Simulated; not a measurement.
# Si: interstitial O, part 3 of 4

What does interstitial O do to the electrons of Si (C2/m host)? The defect is relaxed in a supercell and its densities are compared with the perfect crystal's.

DFT PBE, scalar-relativistic, plane waves, PAW. Earlier steps stand in the parts before.

### 4 The neutral defect

The input, input.yaml:

```yaml
crystal:
  lattice:
    - [-1.0e-06, -7.691861, 0.0]
    - [6.1674, 1.922965, 6.288814]
    - [-7.661131, 1.922965, 6.288814]
  atoms:
    - { symbol: Si, position: [0.2118036828, 0.4630896838, 0.3715240223] }
    - { symbol: Si, position: [0.4717556758, 0.9961213192, 0.87695667] }
    - { symbol: Si, position: [0.7217479298, 0.4874830162, 0.3812502732] }
    - { symbol: Si, position: [0.9747980386, 0.9961111516, 0.8819000032] }
    - { symbol: Si, position: [0.0375058477, 0.0029239068, 0.117830541] }
    - { symbol: Si, position: [0.285072487, 0.5155008581, 0.6110844321] }
    - { symbol: Si, position: [0.532739197, -0.0024475231, 0.11234698] }
    - { symbol: Si, position: [0.7899350296, 0.5147027932, 0.6182428672] }
    - { symbol: Si, position: [0.1678359507, 0.8940307034, 0.7623009725] }
    - { symbol: Si, position: [0.6701307988, 0.8939447644, 0.7635892878] }
    - { symbol: Si, position: [0.4192323804, 0.372336145, 0.2630597917] }
    - { symbol: Si, position: [0.9069004012, 0.3750916512, 0.2598259206] }
    - { symbol: Si, position: [0.0946935443, 0.6230847914, 0.7296187312] }
    - { symbol: Si, position: [0.5904799426, 0.6223868023, 0.7265800482] }
    - { symbol: Si, position: [0.3434012591, 0.1027254679, 0.2304507417] }
    - { symbol: Si, position: [0.8348013326, 0.1067193801, 0.2259016653] }
    - { symbol: Si, position: [0.0273092757, 0.2497677734, 0.8247021268] }
    - { symbol: Si, position: [0.5218011364, 0.2462656743, 0.8137727451] }
    - { symbol: Si, position: [0.2586080713, 0.7075634154, 0.3048921738], spin: 0.2 }
    - { symbol: Si, position: [0.7688850334, 0.73890472, 0.3203556856] }
    - { symbol: Si, position: [0.2433651933, 0.2726830699, 0.6889999579] }
    - { symbol: Si, position: [0.7541162903, 0.2715687947, 0.6916268568] }
    - { symbol: Si, position: [0.4925875799, 0.7530334971, 0.1851418478] }
    - { symbol: Si, position: [0.9878312779, 0.7559748807, 0.1870424122] }
    - { symbol: Si, position: [0.1480384364, 0.0381873209, 0.5675443754] }
    - { symbol: Si, position: [0.6648756242, 0.0388874581, 0.5696949083], spin: 0.2 }
    - { symbol: Si, position: [0.4039012872, 0.5158392758, 0.0657358036] }
    - { symbol: Si, position: [0.8980408559, 0.5199769717, 0.0638093837] }
    - { symbol: Si, position: [0.1131670065, 0.4910687319, 0.9351753262] }
    - { symbol: Si, position: [0.6083724959, 0.486633064, 0.9281759302] }
    - { symbol: Si, position: [0.3693154701, 1.0025403426, 0.4509139488], spin: 0.2 }
    - { symbol: Si, position: [0.857033676, 0.9828946065, 0.4314969638] }
    - { symbol: O, position: [0.3249655165, 0.8115879988, 0.4532419928], spin: 0.2 }
magnetization:
  spin_polarized: true
basis:
  ecutwfc: 420
  fft_grid_basis: typed
kpoints:
  mp_grid: { grid: [2, 2, 1] }
hamiltonian:
  xc: pbe
  pseudopotentials: { kind: paw }
scf:
  occupations: { method: gaussian, width: 0.05 }
output:
  forces: true
  stress: false
  eigenvalues: true
  bader: true
  write_density: true
  volumetric_format: npy
  populations: true
```

The run is started by

```console
$ dft run input.yaml --threads 4 --pin off --max-ram 10240MiB --backend cpu --events-out ev --progress --plain --runs-dir out
```

Output:

```text
Warning: RAYON_NUM_THREADS=4 ignored (pool sized by the plan → 4); use --threads N
Engine: dft, aarch64-unknown-linux-gnu
Pseudopotentials: kind: paw
Pseudopotential: Si, paw, valence charge 4, recommended cutoff 420 eV (normal), Si.paw
Pseudopotential: O, paw, valence charge 6, recommended cutoff 420 eV (normal), O.paw
Functional definition: PBE
  parameter kappa = 0.804
  parameter beta = 0.06672455060314922
  exchange = pbe_x(kappa = kappa, mu = beta*pi^2/3)
  correlation = pbe_c(beta = beta)
Crystal: 33 atoms, lattice volume = 668.923 Å³
Basis set: ecut = 420 eV, 13067 PW (Γ), exchange–correlation on 108×128×144 points (8 copies of the dense FFT grid, shifted against one another)
Bands: 101, of which v1, the nominal top of the filled ones, is band 67 counted from 1 (66 counted from 0)
Symmetry: 1 space group operations
Space group: P1 (ITA 1), of the structure as read, at distance tolerance 8.7e-5 Å
Magnetic group: BNS 1.1 (UNI 1), of the structure as read, at distance tolerance 8.7e-5 Å
k-points: 4
Non-local potential: Si, projectors of the file, l = 0: 2, l = 1: 2, l = 2: 2
Non-local potential: O, projectors of the file, l = 0: 2, l = 1: 2, l = 2: 1
PAW form: soft (Blöchl's): semilocal exchange-correlation on the pseudo side does not see the compensation charge
PAW one-centre angular grid: Si, 110 points (default); XC on 64 Gauss nodes
PAW one-centre angular grid: O, 110 points (default); XC on 64 Gauss nodes
Initial density: superposition of atomic densities (chi_scale 0.1, normalization cell, long waves kept (reshape's long-wave potential 0.66 eV rms))
Starting moments: Σ|m| = 0.8 μB on 4 of 33 sites
Initial wavefunctions: pseudopotential atomic-orbital guess
Functional: x = pbe(κ = 0.804, μ = 0.2195149727645171), c = pbe(β = 0.06672455060314922)
SCF iter   1: F=—  HF=-20919.940217 eV  |F-HF|=—  |Δ(HF+E_count)|=         —  Δρ=3.85e-2 (↑3.85e-2 ↓3.67e-2)  dr2=8.59e1  dr2_m=2.17e-2  M=0.260 μB ∫|m|=0.324 μB  β_m=0.30  ethr=3.10e-3  ⟨swp⟩=6.8  Hψ=4040  notcnv=0  defer=49
preconditioner: auto → Kerker (q_TF=auto, 2.087 Å⁻¹)  [metal: Δε(μ)=0.032 eV  Ē_g=8.057 eV  σ=0.050 eV  W_gap=0.33  n_scr=106 (ndim 8)  ℏωp=16.6 eV  f_vac=0.000  D(μ)=13.85/eV (n_scr^D=80)]
spin=Collinear: Kerker preconditioning applied to the charge; magnetization (m = ρ↑ − ρ↓) channel mixes plain (no charge-response kernel on spin).
SCF iter   2: F=—  HF=-20914.704595 eV  |F-HF|=—  |Δ(HF+E_count)|=    5.24e0  Δρ=2.13e-2 (↑2.03e-2 ↓2.13e-2)  dr2=1.78e1  dr2_m=2.81e-2  M=0.000 μB ∫|m|=0.126 μB  β_m=0.30  ethr=3.10e-3  ⟨swp⟩=4.6  Hψ=1932  notcnv=0  defer=221
preconditioner: auto → Resta (q_TF=auto, 2.087 Å⁻¹)  ε∞=5.3  [insulator: Δε(μ)=0.449 eV  Ē_g=7.982 eV  σ=0.050 eV  W_gap=1.00  n_scr=106 (ndim 8)  ℏωp=16.5 eV  f_vac=0.000  D(μ)=0.00/eV (n_scr^D=0)  ε∞_Penn≈5.3]
spin=Collinear: Resta preconditioning applied to the charge; magnetization (m = ρ↑ − ρ↓) channel mixes plain (no charge-response kernel on spin).
SCF iter   3: F=—  HF=-20912.308306 eV  |F-HF|=—  |Δ(HF+E_count)|=    2.40e0  Δρ=1.33e-2 (↑1.33e-2 ↓1.33e-2)  dr2=8.01e0  dr2_m=1.50e-2  M=0.000 μB ∫|m|=0.100 μB  β_m=0.30  ethr=3.10e-3  ⟨swp⟩=2.5  Hψ=1445  notcnv=0  defer=218
SCF iter   4: F=—  HF=-20910.638564 eV  |F-HF|=—  |Δ(HF+E_count)|=    1.67e0  Δρ=6.11e-3 (↑6.11e-3 ↓4.68e-3)  dr2=1.13e0  dr2_m=8.07e-3  M=0.000 μB ∫|m|=0.078 μB  β_m=0.30  ethr=3.10e-3  ⟨swp⟩=3.2  Hψ=1224  notcnv=0  defer=218
SCF iter   5: F=—  HF=-20910.452361 eV  |F-HF|=—  |Δ(HF+E_count)|=   1.86e-1  Δρ=2.31e-3 (↑2.02e-3 ↓2.31e-3)  dr2=1.55e-1  dr2_m=4.64e-3  M=0.000 μB ∫|m|=0.060 μB  β_m=0.30  ethr=8.47e-4  ⟨swp⟩=2.4  Hψ=1521  notcnv=0  defer=222
SCF iter   6: F=—  HF=-20910.458955 eV  |F-HF|=—  |Δ(HF+E_count)|=   6.59e-3  Δρ=1.67e-3 (↑1.48e-3 ↓1.67e-3)  dr2=6.61e-2  dr2_m=2.53e-3  M=0.000 μB ∫|m|=0.048 μB  β_m=0.30  ethr=1.15e-4  ⟨swp⟩=1.1  Hψ=586  notcnv=0  defer=224
SCF iter   7: F=—  HF=-20910.480999 eV  |F-HF|=—  |Δ(HF+E_count)|=   2.20e-2  Δρ=7.00e-4 (↑7.00e-4 ↓5.60e-4)  dr2=6.97e-3  dr2_m=1.42e-3  M=0.000 μB ∫|m|=0.036 μB  β_m=0.30  ethr=4.93e-5  ⟨swp⟩=2.0  Hψ=1168  notcnv=0  defer=224
Mixer restart at iter 7: flushing history
spin-set hold released at iteration 7 (site moments contracting): the magnetisation degrees of freedom join the quasi-Newton model from the next iteration; the mixer history was flushed
SCF iter   8: F=—  HF=-20910.482388 eV  |F-HF|=—  |Δ(HF+E_count)|=   1.39e-3  Δρ=4.71e-4 (↑4.71e-4 ↓4.61e-4)  dr2=3.47e-3  dr2_m=7.87e-4  M=0.000 μB ∫|m|=0.029 μB  β_m=0.65  ethr=5.20e-6  ⟨swp⟩=1.2  Hψ=631  notcnv=0  defer=224
SCF iter   9: F=—  HF=-20910.485808 eV  |F-HF|=—  |Δ(HF+E_count)|=   3.42e-3  Δρ=1.96e-4 (↑1.96e-4 ↓1.16e-4)  dr2=6.35e-4  dr2_m=2.06e-5  M=0.000 μB ∫|m|=0.008 μB  β_m=0.62  ethr=2.59e-6  ⟨swp⟩=2.0  Hψ=1049  notcnv=0  defer=224
SCF iter  10: F=—  HF=-20910.486148 eV  |F-HF|=—  |Δ(HF+E_count)|=   3.40e-4  Δρ=5.14e-5 (↑4.33e-5 ↓5.14e-5)  dr2=8.27e-5  dr2_m=1.16e-6  M=0.000 μB ∫|m|=0.003 μB  β_m=0.73  ethr=4.74e-7  ⟨swp⟩=2.0  Hψ=1120  notcnv=0  defer=224
SCF iter  11: F=—  HF=-20910.486240 eV  |F-HF|=—  |Δ(HF+E_count)|=   9.19e-5  Δρ=1.44e-5 (↑1.34e-5 ↓1.44e-5)  dr2=8.91e-6  dr2_m=2.83e-7  M=0.000 μB ∫|m|=0.001 μB  β_m=0.86  ethr=6.17e-8  ⟨swp⟩=2.0  Hψ=1315  notcnv=0  defer=224
SCF iter  12: F=—  HF=-20910.486255 eV  |F-HF|=—  |Δ(HF+E_count)|=   1.46e-5  Δρ=3.65e-6 (↑3.45e-6 ↓3.65e-6)  dr2=6.03e-7  dr2_m=3.17e-8  M=0.000 μB ∫|m|=0.000 μB  β_m=0.92  ethr=6.65e-9  ⟨swp⟩=2.0  Hψ=1116  notcnv=0  defer=224
SCF iter  13: F=—  HF=-20910.486255 eV  |F-HF|=—  |Δ(HF+E_count)|=   4.84e-7  Δρ=9.97e-7 (↑9.45e-7 ↓9.97e-7)  dr2=4.52e-8  dr2_m=2.19e-9  M=0.000 μB ∫|m|=0.000 μB  β_m=0.95  ethr=7.46e-11  ⟨swp⟩=15.2  Hψ=6023  notcnv=0
SCF iter  14: F=—  HF=-20910.486255 eV  |F-HF|=—  |Δ(HF+E_count)|=   2.25e-8  Δρ=3.40e-7 (↑3.40e-7 ↓3.02e-7)  dr2=5.51e-9  dr2_m=1.69e-10  M=0.000 μB ∫|m|=0.000 μB  β_m=0.97  ethr=3.38e-11  ⟨swp⟩=3.0  Hψ=1912  notcnv=0
SCF iter  15: F=-20910.486255 eV  HF=-20910.486255 eV  |F-HF|=1.27e-10  |Δ(HF+E_count)|=   4.61e-9  Δρ=9.27e-8 (↑9.19e-8 ↓9.27e-8)  dr2=8.08e-10  dr2_m=6.99e-13  M=0.000 μB ∫|m|=0.000 μB  ethr=4.11e-12  ⟨swp⟩=3.0  Hψ=1486  notcnv=0
SCF 1 converged in 15 iterations: F = -20910.486255 eV  dr2 = 8.08e-10
WARN: the starting moments were not kept: the SCF closed with an absolute magnetisation of 6.8e-6 μB, where they sum to 0.8 μB in size (4 sites). That is at most 0.1 of that sum. Measured as dr2_m measures the in/out step, that magnetisation stands 1.0e-12 eV from none, at or under the dr2_threshold of 1.0e-7 eV: it is no larger than a step whose dr2_m would equal this threshold. The system may hold no moment; this SCF shows only that its start led to no more than that. To try another start: raise the starting moments (crystal.atoms[].spin, magnetization.per_species, magnetization.initial_magnetization, or on a non-collinear deck that types none of these the spinor_matrix: blocks that start its atoms; where the total moment is fixed, keep their sum and leave initial_magnetization as it is; typed ones take the place of any that the run laid by itself, positive ones on a crystal's lanthanoids without a Hubbard term where scf.initial_density.shell_occupations: [] is typed) or, if the notice of its spin-set hold's release reads "site moments contracting" or "site moments show no strong build", lengthen the hold (scf.mixing.spin_hold: { on: { confirm: 4 } }). Each may lead to a state that holds a moment. A second SCF, from the converged charge density, with the starting moments and any scf.initial_density.shell_occupations laid on it anew, would have followed, and was not run: the deck does not ask for one (magnetization.retry_lost_moments is false, the default). To let it run, set magnetization.retry_lost_moments: true and run the deck again, where that key's refused combinations let it; where memory then withholds it, that run's warning says so.
SCF converged after 15 iterations
Magnetization: 0.0000 μB (67.0000 up, 67.0000 down)
Absolute magnetization: 0.0000 μB (∫|ρ↑−ρ↓|, with the PAW one-centre terms)
Spin contamination: 0.0000 ħ² per cell (⟨S²⟩ above its minimum at these occupations)
Per-site moments (μB) at R_I (Å): [(1.1934497886625172e-7, 0.9518368586998457), (-4.156576158540866e-8, 0.9619846476200702), (2.152831742021748e-9, 0.9653051699527095), (-4.8228108538257835e-8, 0.9627755265263309), (-6.271722228949712e-8, 0.9627755265263309), (-1.6489340054589085e-8, 0.9640763346303182), (-6.338990203594292e-8, 0.9615763734734505), (-8.355174868279055e-9, 0.9579283781446526), (-1.7579907687359424e-8, 0.9770039844020494), (1.8803908101384728e-7, 0.9813013628319), (-3.310081564064948e-8, 0.972490481970264), (-1.2564626734953947e-8, 0.9693050129670511), (-4.320794635722519e-9, 0.9793358027544025), (-1.7011553470555926e-8, 0.9825769415589007), (1.5869517790742678e-7, 0.9755572805918604), (-1.670696186798084e-8, 0.9728004074135925), (-2.574822116463584e-8, 0.9502055755518879), (3.43601546828939e-8, 0.9536896729458848), (-5.648697557177194e-8, 0.6858699787445459), (-4.6527560770356603e-8, 0.9598684417666914), (4.26821112065181e-9, 0.9477901591525456), (1.6555240002705838e-7, 0.9428360438392099), (1.1336903319946497e-7, 0.9522974517348364), (1.0658792740298686e-7, 0.9554711699070166), (8.111471282253794e-8, 0.9477901591525456), (-3.2209237563589715e-7, 0.9428360438392099), (-1.382511393521525e-8, 0.9522974517348364), (-2.7386236248328547e-8, 0.9554711699070166), (7.494506609964984e-9, 0.9502055755518879), (-7.120253412241538e-9, 0.9536896729458848), (-1.6143544180551954e-8, 0.6947713713869162), (1.1915135441808706e-7, 0.9598684417666914), (-3.6357244318835756e-7, 0.6858699787445459)]
Free energy (F): -20910.486255 eV
Harris-Foulkes:  -20910.486255 eV  (|F-HF|=1.27e-10)
Internal energy: -20910.486255 eV  (E = F + TS)
E sigma→0 (E₀):  -20910.486255 eV
Fermi energy:    6.098734 eV
--- Per-component energies (eV) ---
  E_band       = 82.951155
  E_kinetic    = 1475.606699
  E_local      = -1768.560324  (includes V_loc(G=0)·N_el)
  E_nonlocal   = 878.609504
  E_hartree    = 602.447865
  E_xc         = -1841.063454
  E_vxc        = -1591.591525  (∫ρ·V_xc dr)
  E_paw        = -16568.157122  (= ΣΔE_a)
  E_vpaw       = -116.011490  (= ΣTr[D̂ρ^β])
  E_aug_tail   = 0.002673  (compensation charges beyond the density's cutoff)
  E_ewald      = -3689.372096
  E_smearing   = -0.000000  (= −TS)
  E_closure    = 0.000000  (closes the sum)
  Σ components = -20910.486255   (vs F -20910.486255, Δ=0.00e0)
--- Forces (eV/Å), atoms counted from 1 ---
  atom   1  Si     0.00439312    -0.01128888     0.00339431
  atom   2  Si    -0.00199577    -0.00902311     0.00927174
  atom   3  Si    -0.00148656    -0.01542868    -0.00757591
  atom   4  Si     0.00056376    -0.00831654     0.00611827
  atom   5  Si     0.01400497     0.00556518    -0.01055617
  atom   6  Si    -0.00129902    -0.00357983    -0.00227032
  atom   7  Si    -0.00520454     0.01328644    -0.00405024
  atom   8  Si     0.00404510    -0.01532025     0.00393719
  atom   9  Si    -0.01343312     0.00720496    -0.00430439
  atom  10  Si    -0.01629286     0.00578953    -0.00450464
  atom  11  Si     0.01799838     0.01306885    -0.00132377
  atom  12  Si    -0.00112932     0.00888757     0.00563006
  atom  13  Si     0.00915007    -0.00227979    -0.00454552
  atom  14  Si     0.00220420     0.00988204     0.00726795
  atom  15  Si    -0.01421551    -0.00579557     0.00790710
  atom  16  Si     0.00073679    -0.00109525     0.00825867
  atom  17  Si     0.00250631     0.01116199     0.00221262
  atom  18  Si    -0.00085623    -0.00665981    -0.00212952
  atom  19  Si     0.00015007     0.00524676     0.02676234
  atom  20  Si     0.00430717     0.03133495     0.00115130
  atom  21  Si     0.00733159    -0.00448540    -0.00753284
  atom  22  Si    -0.01371372    -0.00330407     0.00805303
  atom  23  Si    -0.00625852    -0.01338154    -0.01599830
  atom  24  Si    -0.00088291    -0.01056449     0.01841689
  atom  25  Si     0.01089363     0.00609258     0.01005646
  atom  26  Si    -0.00088654    -0.00202031    -0.00633642
  atom  27  Si    -0.00168550     0.00620064    -0.00057393
  atom  28  Si     0.00094777     0.00733422    -0.01501508
  atom  29  Si    -0.00379734    -0.01000099     0.00022393
  atom  30  Si     0.00087416     0.00374196     0.00249012
  atom  31  Si    -0.00194808    -0.01669381    -0.02913363
  atom  32  Si    -0.00252664    -0.00944844     0.00070615
  atom  33  O      0.00750059     0.01388907    -0.00599952
  max |Σ_I F_I| component: 7.93e-6 eV/Å
--- Band table (eV; the first three rows and the last of 8) ---
  k-point 0 ↑: bands = ["-14.3632", "-6.0269", "-5.3271", "-4.9387", "-4.1603", "-3.9869", "-3.9250", "-3.8657", "-3.6937", "-3.6657", "-3.6113", "-3.4722", "-3.2402", "-3.1466", "-2.9623", "-2.4204", "-2.1105", "-1.8717", "-1.6311", "-1.3102", "-0.9750", "-0.7278", "-0.6770", "-0.5586", "-0.4278", "-0.2026", "-0.0569", "0.0484", "0.3474", "0.6811", "0.8395", "1.1917", "1.4032", "1.6101", "1.7188", "1.8652", "1.9192", "2.1023", "2.4851", "2.5597", "2.5981", "2.6541", "2.7838", "2.8944", "3.1138", "3.2413", "3.3120", "3.4010", "3.4651", "3.5266", "3.5806", "3.6921", "3.7912", "3.8447", "4.0859", "4.1437", "4.3508", "4.4109", "4.5019", "4.5575", "4.9496", "5.0308", "5.1760", "5.3070", "5.4458", "5.7428", "5.7696", "6.4279", "6.5842", "6.7065", "6.9469", "7.1393", "7.3597", "7.4825", "7.5864", "7.6535", "7.7188", "7.8592", "8.0811", "8.1206", "8.3463", "8.3682", "8.5704", "8.6646", "8.8345", "8.9463", "9.0146", "9.0469", "9.0772", "9.1491", "9.1579", "9.2140", "9.3110", "9.3589", "9.4413", "9.4880", "9.5126", "9.5966", "9.6654", "9.9647", "10.0433"]
[... 3 lines left out ...]
--- Löwdin populations: 33 sites ---
  site symbol       q [e]    m [muB]
     0     Si      3.9995     0.0000
     1     Si      3.9616    -0.0000
     2     Si      3.9541    -0.0000
     3     Si      3.9618    -0.0000
     4     Si      3.9497    -0.0000
     5     Si      3.9338    -0.0000
     6     Si      3.9562    -0.0000
     7     Si      3.9571    -0.0000
     8     Si      3.9378    -0.0000
     9     Si      3.9374     0.0000
    10     Si      3.9438    -0.0000
    11     Si      3.9405    -0.0000
    12     Si      3.9324    -0.0000
    13     Si      3.9344    -0.0000
    14     Si      3.9882     0.0000
    15     Si      3.9480    -0.0000
    16     Si      3.9820    -0.0000
    17     Si      3.9736     0.0000
    18     Si      3.4502    -0.0000
    19     Si      3.9685    -0.0000
    20     Si      3.9851    -0.0000
    21     Si      3.9863     0.0000
    22     Si      4.0354     0.0000
    23     Si      4.0344     0.0000
    24     Si      3.9698     0.0000
    25     Si      3.9647    -0.0000
    26     Si      3.9508    -0.0000
    27     Si      3.9499    -0.0000
    28     Si      3.9520     0.0000
    29     Si      3.9547    -0.0000
    30     Si      3.4586    -0.0000
    31     Si      3.9516     0.0000
    32      O      6.7512    -0.0000
  spilling = 0.010783 (of n_electrons = 134.000000)
--- Bader charges: 33 sites ---
  site symbol  charge [e]  shift [e]    m [muB]
     0     Si     -0.0013     0.0074     0.0000
     1     Si      0.0267     0.0038     0.0000
     2     Si      0.0321     0.0030     0.0000
     3     Si      0.0194     0.0021     0.0000
     4     Si      0.0358     0.0038     0.0000
     5     Si      0.0693     0.0046     0.0000
     6     Si      0.0319     0.0040     0.0000
     7     Si      0.0408     0.0061     0.0000
     8     Si      0.0332     0.0011     0.0000
     9     Si      0.0282     0.0003     0.0000
    10     Si      0.0226     0.0002     0.0000
    11     Si      0.0366     0.0010     0.0000
    12     Si      0.0434     0.0004     0.0000
    13     Si      0.0405     0.0004     0.0000
    14     Si      0.0094     0.0013     0.0000
    15     Si      0.0195     0.0003     0.0000
    16     Si     -0.0685     0.0021     0.0000
    17     Si     -0.0661     0.0043     0.0000
    18     Si      0.7694     0.0131     0.0000
    19     Si     -0.0405     0.0016     0.0000
    20     Si     -0.0698     0.0034     0.0000
    21     Si     -0.0711     0.0043     0.0000
    22     Si     -0.0781     0.0003     0.0000
    23     Si     -0.0893     0.0010     0.0000
    24     Si      0.0067     0.0014     0.0000
    25     Si      0.0185     0.0013     0.0000
    26     Si      0.0045     0.0017     0.0000
    27     Si      0.0017     0.0023     0.0000
    28     Si      0.0223     0.0022     0.0000
    29     Si      0.0176     0.0014     0.0000
    30     Si      0.7958     0.0019     0.0000
    31     Si      0.0173     0.0007     0.0000
    32      O     -1.6585     0.0055     0.0000
  estimated error of the sums over rays = 6.3e-4 e
```

Run time: 2.1 min. Hardware: 4 threads of Arm Neoverse V2, shared host; peak memory 1.9 GiB.

Density of the defect cell less that of the perfect one in a lattice plane of the grid's cell (edges 9.02 and 10.10 Å, at 0.522 of the third edge), which holds Si.

Ten even steps from ' ' (-114.12 × 10⁻³ e/Å³) to '@' (110.80 × 10⁻³ e/Å³):
```
**++==========----==****++++++++++++======++
++==========------==++==++++++++==========++
--==++++****====++++++================----==
****++++++====++**++++==--==========----==++
++++++====--==++++++==--==**++============++
++++==========++++++==--==++++++++==========
========================++******++++====--==
==++++++==============++++****++++++==--::::
==%%%%**++============++++++++++++++==--....
==@@@@##++++++++++======++++++++++++++==..  
==####**++++++++++============++++++++==::..
==++**++++++++++++==============++======----
++++++++++++++**++==::--====++++++==========
++++++++++++**##**++--::====++++++++========
==++++++++++**##**++======++++++============
++==--====++********++++++++**==::==++==----
**%%==--==++++++******++****##**--++**++==--
==**========++++++++++++++******++++****++..
------======++++====++++++++++++++++++****==
++======================++++++++++++++++++**
```
Columns run along the first of these edges and rows up along the second, over one cell in 22 and 20 even steps from the bottom left corner. Atoms in the plane (fractional): Si at (1.00, 0.11), Si at (0.25, 0.81).

(Continued in part 4 of 4.)
